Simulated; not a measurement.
# An interface of ZnS on Si

This session takes Si and sets out to find the bulk's equilibrium cell, relax bulk ZnS, strain ZnS to the base's plane, then build the interface, and read its line-up and energy.

Program: an electronic-structure code. Level of theory: DFT r2SCAN, scalar-relativistic, plane waves, PAW. These are calculated values, not measurements.

## Step 1: The system as given

The structure is cubic, space group Fd-3m (No. 227). Conventional cell: a = 5.431 Å, b = 5.431 Å, c = 5.431 Å, α = 90.00°, β = 90.00°, γ = 90.00°. Si (site symmetry -43m) is surrounded by 4 Si at 2.35 Å.

As a file:

```cif
data_structure
_symmetry_space_group_name_H-M 'Fd-3m:1'
_symmetry_Int_Tables_number 227
_cell_length_a 5.4309
_cell_length_b 5.4309
_cell_length_c 5.4309
_cell_angle_alpha 90.000
_cell_angle_beta 90.000
_cell_angle_gamma 90.000
_cell_volume 160.19
loop_
_atom_site_label
_atom_site_type_symbol
_atom_site_symmetry_multiplicity
_atom_site_Wyckoff_symbol
_atom_site_fract_x
_atom_site_fract_y
_atom_site_fract_z
_atom_site_occupancy
Si1 Si 8 a 0.50000 0.00000 0.50000 1
```

Source of the structure: the Crystallography Open Database.

## Step 2: Quick check of gap, pressure and forces

The input, input.yaml:

```yaml
crystal:
  lattice:
    - [0.0, 2.71547, 2.71547]
    - [2.71547, 0.0, 2.71547]
    - [2.71547, 2.71547, 0.0]
  atoms:
    - { symbol: Si, position: [0.5, 0.5, 0.5] }
    - { symbol: Si, position: [0.75, 0.75, 0.75] }
basis:
  ecutwfc: 500
kpoints:
  mp_grid: { grid: [6, 6, 6] }
hamiltonian:
  xc: r2scan
scf:
  occupations: { method: gaussian, width: 0.1 }
output:
  forces: true
  stress: true
  eigenvalues: true
```

The run is started by

```sh
$ dft run input.yaml --threads 2 --pin off --max-ram 5120MiB --backend cpu --events-out ev --progress --plain --runs-dir out
```

The log of the run (excerpt; [...] marks lines left out):

```text
[...]
SCF converged after 6 iterations
Free energy (F): -1278.110957 eV
[...]
E sigma→0 (E₀):  -1278.110957 eV
Fermi energy:    6.605209 eV
[...]
--- Forces (eV/Å), atoms counted from 1 ---
  atom   1  Si    -0.00000000     0.00000000     0.00000000
  atom   2  Si     0.00000000     0.00000000     0.00000000
[...]
--- Stress (GPa, compression-positive) ---
        0.793771       0.000000      -0.000000
        0.000000       0.793771       0.000000
        0.000000       0.000000       0.793771
  P = ⅓ Tr σ = 0.7938 GPa (7.938 kbar)
--- Band table (eV; the first three rows and the last of 16) ---
  k-point 0: bands = ["-6.3755", "6.1600", "6.1600", "6.1600", "8.9008", "8.9008", "8.9008", "10.1384"]
[...]
```

Wall time 0.73 s (2 threads of Intel Xeon 6975P-C (Granite Rapids), shared host); peak memory 0.42 GiB.

The probe gives pressure 0.8 GPa, largest force 0.00 eV/Å, gap on this mesh 0.90 eV. The gap decides the next run's mesh: 10×10×10 points and a smearing of 0.02 eV.

## Step 3: The relaxation

Edit input.yaml of step 2 so:

```diff
@@ -11,3 +11,3 @@
 kpoints:
-  mp_grid: { grid: [6, 6, 6] }
+  mp_grid: { grid: [10, 10, 10] }
 hamiltonian:
@@ -15,3 +15,3 @@
 scf:
-  occupations: { method: gaussian, width: 0.1 }
+  occupations: { method: gaussian, width: 0.02 }
 output:
@@ -20 +20,10 @@
   eigenvalues: true
+  write_density: true
+  write_potential: true
+  elf: true
+  volumetric_format: npy
+relax:
+  adjacent_minimum: "off"
+  f_tol: 0.005
+  max_steps: 80
+  cell: { stress_tol: 0.05 }
```

The run is started by

```sh
$ dft run input.yaml --threads 2 --pin off --max-ram 5120MiB --backend cpu --events-out ev --progress --plain --runs-dir out
```

The log of the run:

```text
Warning: RAYON_NUM_THREADS=2 ignored (pool sized by the plan → 2); use --threads N
Engine: dft, x86_64-unknown-linux-gnu
Pseudopotentials: kind: paw
Pseudopotential: Si, paw, valence charge 4, recommended cutoff 500 eV (meta_gga), Si.paw
Functional definition: r2SCAN
  parameter k0 = 0.174
  parameter k1 = 0.065
  parameter a1 = 4.9479
  exchange = r2scan_x(k0 = k0, k1 = k1, a1 = a1)
  correlation = r2scan_c
Crystal: 2 atoms, lattice volume = 40.047 Å³
Basis set: ecut = 500 eV, 965 PW (Γ), exchange–correlation on 120×120×120 points (64 copies of the dense FFT grid, shifted against one another)
Bands: 8, of which v1, the nominal top of the filled ones, is band 4 counted from 1 (3 counted from 0)
Symmetry: 48 space group operations
Space group: Fd-3m (ITA 227), of the structure as read, at distance tolerance 3.4e-5 Å
k-points: 47 of 1000
Non-local potential: Si, projectors of the file, l = 0: 2, l = 1: 2, l = 2: 2
PAW form: soft (Blöchl's): semilocal exchange-correlation on the pseudo side does not see the compensation charge
PAW frozen core: Si, regenerated for the run's functional (the file was generated under x = pbe(κ = 0.804, μ = 0.2195149727645171), c = pbe(β = 0.06672455060314922))
PAW one-centre angular grid: Si, 302 points (default); XC on 160 Gauss nodes
Initial density: superposition of atomic densities (neutral atoms: chi_scale 0, normalization atom), corrected by the library's trained network
Initial wavefunctions: pseudopotential atomic-orbital guess
Functional: x = r2scan, c = r2scan; τ floored in thin density (d = 2e-4 eV/Å³)
SCF iter   1: F=—  HF=-1278.116656 eV  |F-HF|=—  |Δ(HF+E_count)|=         —  Δρ=3.14e-3  dr2=2.96e-3  dr2_τ=1.25e-2  ethr=1.77e-3  ⟨swp⟩=6.1  Hψ=3466  notcnv=0
preconditioner: auto → none  [insulator: Δε(μ)=0.733 eV  Ē_g=10.081 eV  σ=0.020 eV  W_gap=1.00  n_scr=8 (ndim 8)  ℏωp=16.6 eV  f_vac=0.000  D(μ)=0.00/eV (n_scr^D=0)  ε∞_Penn≈3.7]
SCF iter   2: F=—  HF=-1278.132178 eV  |F-HF|=—  |Δ(HF+E_count)|=   1.55e-2  Δρ=1.85e-3  dr2=9.14e-4  dr2_τ=4.83e-6  ethr=3.71e-5  ⟨swp⟩=2.1  Hψ=1133  notcnv=0
SCF iter   3: F=—  HF=-1278.132140 eV  |F-HF|=—  |Δ(HF+E_count)|=   3.86e-5  Δρ=2.40e-4  dr2=1.40e-5  dr2_τ=5.97e-7  ethr=1.14e-5  ⟨swp⟩=2.3  Hψ=499  notcnv=0
SCF iter   4: F=—  HF=-1278.132150 eV  |F-HF|=—  |Δ(HF+E_count)|=   1.05e-5  Δρ=4.81e-5  dr2=3.46e-7  dr2_τ=5.38e-9  ethr=1.75e-7  ⟨swp⟩=2.1  Hψ=565  notcnv=0
iter 5 did not close the SCF: its close was put off for the readings that it lacked (scf_convergence_deferred on its scf_iter line)
SCF iter   5: F=-1278.132151 eV  HF=-1278.132151 eV  |F-HF|=1.47e-8  |Δ(HF+E_count)|=   7.08e-7  Δρ=9.95e-6  dr2=2.03e-8  dr2_τ=1.66e-10  ethr=4.32e-9  ⟨swp⟩=2.0  Hψ=564  notcnv=0
SCF iter   6: F=-1278.132151 eV  HF=-1278.132151 eV  |F-HF|=1.45e-10  |Δ(HF+E_count)|=   1.67e-8  Δρ=1.10e-6  dr2=2.43e-10  dr2_τ=1.16e-12  ethr=2.53e-10  ⟨swp⟩=5.3  Hψ=1937  notcnv=0
SCF 1 converged in 6 iterations: F = -1278.132151 eV  dr2 = 2.43e-10
relax step   1: F+E_penalty+E_count = -1278.13215111 eV  Δ(F+E_penalty+E_count) = +0.000e0 eV  max|allowed force component| = 4.626e-18 eV/Å  Δτ_max = 0.0000 Å  P = +0.722 GPa  Ω = 40.047 Å³  (6 SCF iters, dr2 threshold 1.00e-7 eV, accepted)
Crystal: 2 atoms, lattice volume = 40.281 Å³
Initial density: handed on by an earlier stage of this run
Initial wavefunctions: those handed on with the density
iter 1 solved again at ethr=6.88e-7 eV; its pass at ethr=3.10e-3 eV (dr2=5.50e-5 eV) is discarded
SCF iter   1: F=—  HF=-1278.132670 eV  |F-HF|=—  |Δ(HF+E_count)|=         —  Δρ=3.09e-4  dr2=5.52e-5  dr2_τ=1.06e-5  ethr=6.88e-7  ⟨swp⟩=2.5  Hψ=3471  notcnv=0
preconditioner: auto → none  [insulator: Δε(μ)=0.776 eV  Ē_g=10.035 eV  σ=0.020 eV  W_gap=1.00  n_scr=8 (ndim 8)  ℏωp=16.5 eV  f_vac=0.000  D(μ)=0.00/eV (n_scr^D=0)  ε∞_Penn≈3.7]
SCF iter   2: F=—  HF=-1278.132774 eV  |F-HF|=—  |Δ(HF+E_count)|=   1.04e-4  Δρ=1.59e-4  dr2=1.32e-5  dr2_τ=4.27e-8  ethr=6.88e-7  ⟨swp⟩=2.4  Hψ=575  notcnv=0
SCF iter   3: F=—  HF=-1278.132773 eV  |F-HF|=—  |Δ(HF+E_count)|=   7.65e-7  Δρ=2.22e-5  dr2=2.88e-7  dr2_τ=2.00e-9  ethr=1.65e-7  ⟨swp⟩=2.1  Hψ=563  notcnv=0
SCF iter   4: F=-1278.132773 eV  HF=-1278.132773 eV  |F-HF|=2.26e-9  |Δ(HF+E_count)|=   3.66e-8  Δρ=4.48e-6  dr2=8.40e-9  dr2_τ=1.01e-10  ethr=2.50e-9  ⟨swp⟩=9.1  Hψ=2709  notcnv=0
SCF 2 converged in 4 iterations: F = -1278.132773 eV  dr2 = 8.40e-9
relax step   2: F+E_penalty+E_count = -1278.13277275 eV  Δ(F+E_penalty+E_count) = -6.216e-4 eV  max|allowed force component| = 5.204e-17 eV/Å  Δτ_max = 0.0000 Å  P = +0.147 GPa  Ω = 40.281 Å³  energy of the carried Pulay correction = -1.156e-5 eV  (4 SCF iters, dr2 threshold 2.00e-7 eV, accepted)
Crystal: 2 atoms, lattice volume = 40.341 Å³
iter 1 solved again at ethr=4.87e-8 eV; its pass at ethr=3.10e-3 eV (dr2=3.89e-6 eV) is discarded
SCF iter   1: F=—  HF=-1278.132791 eV  |F-HF|=—  |Δ(HF+E_count)|=         —  Δρ=8.22e-5  dr2=3.90e-6  dr2_τ=6.89e-7  ethr=4.87e-8  ⟨swp⟩=2.3  Hψ=3445  notcnv=0
preconditioner: auto → none  [insulator: Δε(μ)=0.778 eV  Ē_g=10.029 eV  σ=0.020 eV  W_gap=1.00  n_scr=8 (ndim 8)  ℏωp=16.5 eV  f_vac=0.000  D(μ)=0.00/eV (n_scr^D=0)  ε∞_Penn≈3.7]
SCF iter   2: F=—  HF=-1278.132798 eV  |F-HF|=—  |Δ(HF+E_count)|=   7.00e-6  Δρ=4.25e-5  dr2=9.29e-7  dr2_τ=3.03e-9  ethr=4.87e-8  ⟨swp⟩=2.4  Hψ=567  notcnv=0
SCF iter   3: F=-1278.132798 eV  HF=-1278.132798 eV  |F-HF|=3.90e-9  |Δ(HF+E_count)|=   3.37e-8  Δρ=5.71e-6  dr2=1.88e-8  dr2_τ=1.29e-10  ethr=6.72e-10  ⟨swp⟩=6.2  Hψ=2059  notcnv=0
SCF 3 converged in 3 iterations: F = -1278.132798 eV  dr2 = 1.88e-8
relax step   3: F+E_penalty+E_count = -1278.13279759 eV  Δ(F+E_penalty+E_count) = -2.484e-5 eV  max|allowed force component| = 4.857e-17 eV/Å  Δτ_max = 0.0000 Å  P = +0.002 GPa  Ω = 40.341 Å³  energy of the carried Pulay correction = -1.451e-5 eV  (3 SCF iters, dr2 threshold 5.37e-8 eV, accepted)
Initial wavefunctions: pseudopotential atomic-orbital guess (no wavefunctions were taken with the density)
iter 1 solved again at ethr=9.76e-8 eV; its pass at ethr=3.10e-3 eV (dr2=7.81e-6 eV) is discarded
SCF iter   1: F=—  HF=-1278.132812 eV  |F-HF|=—  |Δ(HF+E_count)|=         —  Δρ=6.34e-6  dr2=1.87e-8  dr2_τ=8.93e-10  ethr=9.76e-8  ⟨swp⟩=3.0  Hψ=4657  notcnv=0
preconditioner: auto → none  [insulator: Δε(μ)=0.778 eV  Ē_g=10.030 eV  σ=0.020 eV  W_gap=1.00  n_scr=8 (ndim 8)  ℏωp=16.5 eV  f_vac=0.000  D(μ)=0.00/eV (n_scr^D=0)  ε∞_Penn≈3.7]
SCF iter   2: F=—  HF=-1278.132813 eV  |F-HF|=—  |Δ(HF+E_count)|=   1.67e-7  Δρ=2.81e-6  dr2=2.99e-9  dr2_τ=3.49e-11  ethr=2.33e-10  ⟨swp⟩=2.6  Hψ=564  notcnv=0
SCF iter   3: F=-1278.132813 eV  HF=-1278.132813 eV  |F-HF|=3.68e-11  |Δ(HF+E_count)|=   1.32e-9  Δρ=2.16e-7  dr2=2.48e-12  dr2_τ=6.05e-13  ethr=1.00e-12  ⟨swp⟩=5.1  Hψ=1949  notcnv=0
SCF 4 converged in 3 iterations: F = -1278.132813 eV  dr2 = 2.48e-12
relax step   4: F+E_penalty+E_count = -1278.13281261 eV  Δ(F+E_penalty+E_count) = -1.502e-5 eV  max|allowed force component| = 8.558e-17 eV/Å  Δτ_max = 0.0000 Å  P = +0.001 GPa  Ω = 40.341 Å³  stress off target by 1.33e-3 GPa  SCF on the basis re-selected at this cell (its energy is not comparable with the rows above)  (3 SCF iters)
basis re-selected at this cell: Δ(F+E_penalty+E_count) = -1.502e-5 eV, ΔP = -0.000 GPa vs the last step (what re-selecting the basis moved, of the pressure what is left beyond the Pulay correction that the steps carried, after the strain that the cell walked since its last selection, with what the two solves' SCF thresholds leave and, on support functions, any second-order correction that the steps lacked; it is no measure of the basis error at this ecutwfc). This SCF's stress stands 1.33e-3 GPa from its target on what of the cell is left free (relax.cell.stress_tol is 5.00e-2 GPa) and its largest allowed force component is 8.56e-17 eV/Å (relax.f_tol is 5.00e-3 eV/Å): within both
SCF converged after 3 iterations
Free energy (F): -1278.132813 eV
Harris-Foulkes:  -1278.132813 eV  (|F-HF|=3.68e-11)
Internal energy: -1278.132813 eV  (E = F + TS)
E sigma→0 (E₀):  -1278.132813 eV
Fermi energy:    6.465119 eV
--- Per-component energies (eV) ---
  E_band       = 6.417368
  E_kinetic    = 80.805351
  E_local      = -53.782570  (includes V_loc(G=0)·N_el)
  E_nonlocal   = 49.997207
  E_hartree    = 14.987415
  E_xc         = -103.009778
  E_vxc        = -99.484351  (∫ρ·V_xc dr)
  E_paw        = -1039.012907  (= ΣΔE_a)
  E_vpaw       = -4.985360  (= ΣTr[D̂ρ^β])
  E_aug_tail   = 0.000009  (compensation charges beyond the density's cutoff)
  E_vtau       = 3.892248  (kinetic-family band-sum trace: ∫τ·v_τ [+ j·A + Jᵃ·Aᵃ] dr)
  E_ewald      = -227.964674
  E_core_change = -0.152866  (= ΣΔE_core)
  E_smearing   = -0.000000  (= −TS)
  E_closure    = -0.000000  (closes the sum)
  Σ components = -1278.132813   (vs F -1278.132813, Δ=0.00e0)
--- Forces (eV/Å), atoms counted from 1 ---
  atom   1  Si     0.00000000     0.00000000    -0.00000000
  atom   2  Si    -0.00000000     0.00000000     0.00000000
  max |Σ_I F_I| component: 3.70e-17 eV/Å
--- Stress (GPa, compression-positive) ---
        0.001328      -0.000000       0.000000
        0.000000       0.001328      -0.000000
       -0.000000      -0.000000       0.001328
  P = ⅓ Tr σ = 0.0013 GPa (0.013 kbar)
--- Band table (eV; the first three rows and the last of 47) ---
  k-point 0: bands = ["-6.4068", "6.0763", "6.0763", "6.0763", "8.8156", "8.8156", "8.8156", "9.9634"]
  k-point 1: bands = ["-6.2699", "4.9080", "5.8675", "5.8675", "8.8991", "9.1235", "9.1235", "10.8525"]
  k-point 2: bands = ["-5.8655", "2.9722", "5.4652", "5.4652", "8.5904", "9.6614", "9.6614", "12.6642"]
  k-point 46: bands = ["-1.9140", "-1.9140", "2.1550", "2.1550", "9.8018", "9.8018", "12.4197", "12.4197"]
--- Relaxed structure (3 steps of the walk, 3 accepted, 1 SCFs on fresh bases) ---
  F+E_penalty+E_count = -1278.13281261 eV   max|allowed force component| = 8.558e-17 eV/Å   (the final SCF, on the basis selected at the relaxed cell)
  cell:  # Å, volume = 40.3408 Å³
    - [1.9903797003498396e-34, 2.722105341220816, 2.722105341220816]
    - [2.722105341220816, -6.289599853105494e-35, 2.722105341220816]
    - [2.722105341220816, 2.722105341220816, -1.441034903053284e-34]
  atoms:
    - { symbol: Si, position: [0.5, 0.5, 0.5] }
    - { symbol: Si, position: [0.75, 0.75, 0.75] }
```

Wall time 3.3 s (2 threads of Intel Xeon 6975P-C (Granite Rapids), shared host); peak memory 0.48 GiB.

Step by step:

```
step  E - E(step 1) (eV/cell)  largest force component (eV/Å)  pressure (GPa)  volume (Å³)
   1                   0.0000                          0.0000            0.72        40.05
   2                  -0.0006                          0.0000            0.15        40.28
   3                  -0.0006                          0.0000            0.00        40.34
   4                  -0.0007                          0.0000            0.00        40.34
```

Step 1 is the start. Step 4 repeats the geometry before it on a plane-wave basis chosen anew for that cell, so its energy need not be comparable with the rows above.

Lengths and angles in the start's conventional setting:

|  | before | after | change |
| --- | --- | --- | --- |
| a (Å) | 5.431 | 5.444 | +0.2 % |
| b (Å) | 5.431 | 5.444 | +0.2 % |
| c (Å) | 5.431 | 5.444 | +0.2 % |
| volume (Å³/atom) | 20.02 | 20.17 | +0.7 % |
| shortest distance (Å) | 2.352 | 2.357 | +0.2 % |
| space group (0.01 Å) | Fd-3m | Fd-3m | same |

The run keeps the 48 symmetry operations of the start, so it could not have lowered the symmetry.

The maps below are laid out on this run's own conventional cell (a, b, c = 5.444, 5.444, 5.444 Å).

Density in a lattice plane of the grid's cell (edges 5.44 and 5.44 Å, at 0.000 of the third edge), which holds Si.

Values in e/Å³, 12 rows by 12 columns:
```
0.03 0.04 0.08 0.17 0.34 0.36 0.22 0.36 0.34 0.17 0.08 0.04
0.07 0.08 0.11 0.17 0.27 0.34 0.34 0.34 0.27 0.17 0.11 0.08
0.17 0.17 0.17 0.17 0.17 0.17 0.17 0.17 0.17 0.17 0.17 0.17
0.34 0.34 0.27 0.17 0.11 0.08 0.07 0.08 0.11 0.17 0.27 0.34
0.22 0.36 0.34 0.17 0.08 0.04 0.03 0.04 0.08 0.17 0.34 0.36
0.04 0.22 0.34 0.17 0.07 0.03 0.02 0.03 0.07 0.17 0.34 0.22
0.22 0.36 0.34 0.17 0.08 0.04 0.03 0.04 0.08 0.17 0.34 0.36
0.34 0.34 0.27 0.17 0.11 0.08 0.07 0.08 0.11 0.17 0.27 0.34
0.17 0.17 0.17 0.17 0.17 0.17 0.17 0.17 0.17 0.17 0.17 0.17
0.07 0.08 0.11 0.17 0.27 0.34 0.34 0.34 0.27 0.17 0.11 0.08
0.03 0.04 0.08 0.17 0.34 0.36 0.22 0.36 0.34 0.17 0.08 0.04
0.02 0.03 0.07 0.17 0.34 0.22 0.04 0.22 0.34 0.17 0.07 0.03
```
Columns run along the first of these edges and rows up along the second, over one cell in 12 and 12 even steps from the bottom left corner. Atoms in the plane (fractional): Si at (0.00, 0.50), Si at (0.50, 1.00).

ELF in the same plane.

Ten even steps from ' ' (0.01) to '@' (0.80):
```
        ..--**%%%%##==------==##%%%%**--..      
      ..::==**%%@@@@##++==++##@@@@%%**==::..    
......::--==**%%@@@@@@%%##%%@@@@@@%%**==--::....
------====++**##%%@@%%%%##%%%%@@%%##**++====----
++****##****++****##****++****##****++****##****
##%%%%@@%%##**++====----------====++**##%%@@%%%%
##%%@@@@@@%%**==--::..........::--==**%%@@@@@@%%
==++##@@@@%%**==::..          ..::==**%%@@@@##++
----==##%%%%**--..              ..--**%%%%##==--
##==--++####++--..              ..--++####++--==
----==##%%%%**--..              ..--**%%%%##==--
==++##@@@@%%**==::..          ..::==**%%@@@@##++
##%%@@@@@@%%**==--::..........::--==**%%@@@@@@%%
##%%%%@@%%##**++====----------====++**##%%@@%%%%
++****##****++****##****++****##****++****##****
------====++**##%%@@%%%%##%%%%@@%%##**++====----
......::--==**%%@@@@@@%%##%%@@@@@@%%**==--::....
      ..::==**%%@@@@##++==++##@@@@%%**==::..    
        ..--**%%%%##==------==##%%%%**--..      
        ..--++####++--==##==--++####++--..      
```
Columns run along the first of these edges and rows up along the second, over one cell in 24 and 20 even steps from the bottom left corner. Atoms in the plane (fractional): Si at (0.00, 0.50), Si at (0.50, 1.00).

Both are smooth fields of the valence electrons: close to the nuclei they are not physical.

Maxima of ELF outside the ion cores: 0.95 on the Si–Si line, 1.1 Å from Si.

## Step 4: The second crystal, ZnS

The structure is cubic, space group F-43m (No. 216). The conventional cell has a = 5.409 Å, b = 5.409 Å, c = 5.409 Å, α = 90.00°, β = 90.00°, γ = 90.00°. S (site symmetry -43m) has 4 Zn at 2.34 Å as nearest neighbours. Zn (site symmetry -43m) is surrounded by 4 S at 2.34 Å.

## Step 5: Probe: one point at the start (ZnS)

The input, input.yaml:

```yaml
crystal:
  lattice:
    - [0.0, -2.70465, -2.70465]
    - [2.70465, 0.0, -2.70465]
    - [2.70465, -2.70465, 0.0]
  atoms:
    - { symbol: S, position: [0.5, 0.5, 0.5] }
    - { symbol: Zn, position: [0.75, 0.75, 0.75] }
basis:
  ecutwfc: 500
kpoints:
  mp_grid: { grid: [6, 6, 6] }
hamiltonian:
  xc: r2scan
scf:
  occupations: { method: gaussian, width: 0.1 }
output:
  forces: true
  stress: true
  eigenvalues: true
```

The run is started by

```sh
$ dft run input.yaml --threads 2 --pin off --max-ram 5120MiB --backend cpu --events-out ev --progress --plain --runs-dir out
```

The log of the run (excerpt; [...] marks lines left out):

```text
Warning: RAYON_NUM_THREADS=2 ignored (pool sized by the plan → 2); use --threads N
[...]
[... 1 set-up line as earlier in the session ...]
Pseudopotential: S, paw, valence charge 6, recommended cutoff 500 eV (meta_gga), S.paw
Pseudopotential: Zn, paw, valence charge 12, recommended cutoff 500 eV (meta_gga), Zn.paw
[... 1 set-up line as earlier in the session ...]
[...]
Crystal: 2 atoms, lattice volume = 39.570 Å³
[...]
  atom   1  S      0.00000000     0.00000000     0.00000000
  atom   2  Zn    -0.00000000    -0.00000000    -0.00000000
[...]
--- Stress (GPa, compression-positive) ---
       -0.843831      -0.000000      -0.000000
       -0.000000      -0.843831       0.000000
        0.000000       0.000000      -0.843831
  P = ⅓ Tr σ = -0.8438 GPa (-8.438 kbar)
--- Band table (eV; the first three rows and the last of 16) ---
  k-point 0: bands = ["-8.1831", "-1.0148", "-1.0148", "-1.0148", "-0.4806", "-0.4806", "5.4721", "5.4721", "5.4721", "8.1229", "12.3454", "12.3454", "12.3454"]
[...]
```

It took 0.87 s on 2 threads of Intel Xeon 6975P-C (Granite Rapids), shared host; peak memory 0.45 GiB.

The probe gives pressure -0.8 GPa, largest force 0.00 eV/Å, gap on this mesh 2.65 eV. The gap decides the next run's mesh: 8×8×8 points and a smearing of 0.02 eV.

(Continued in part 2 of 4.)
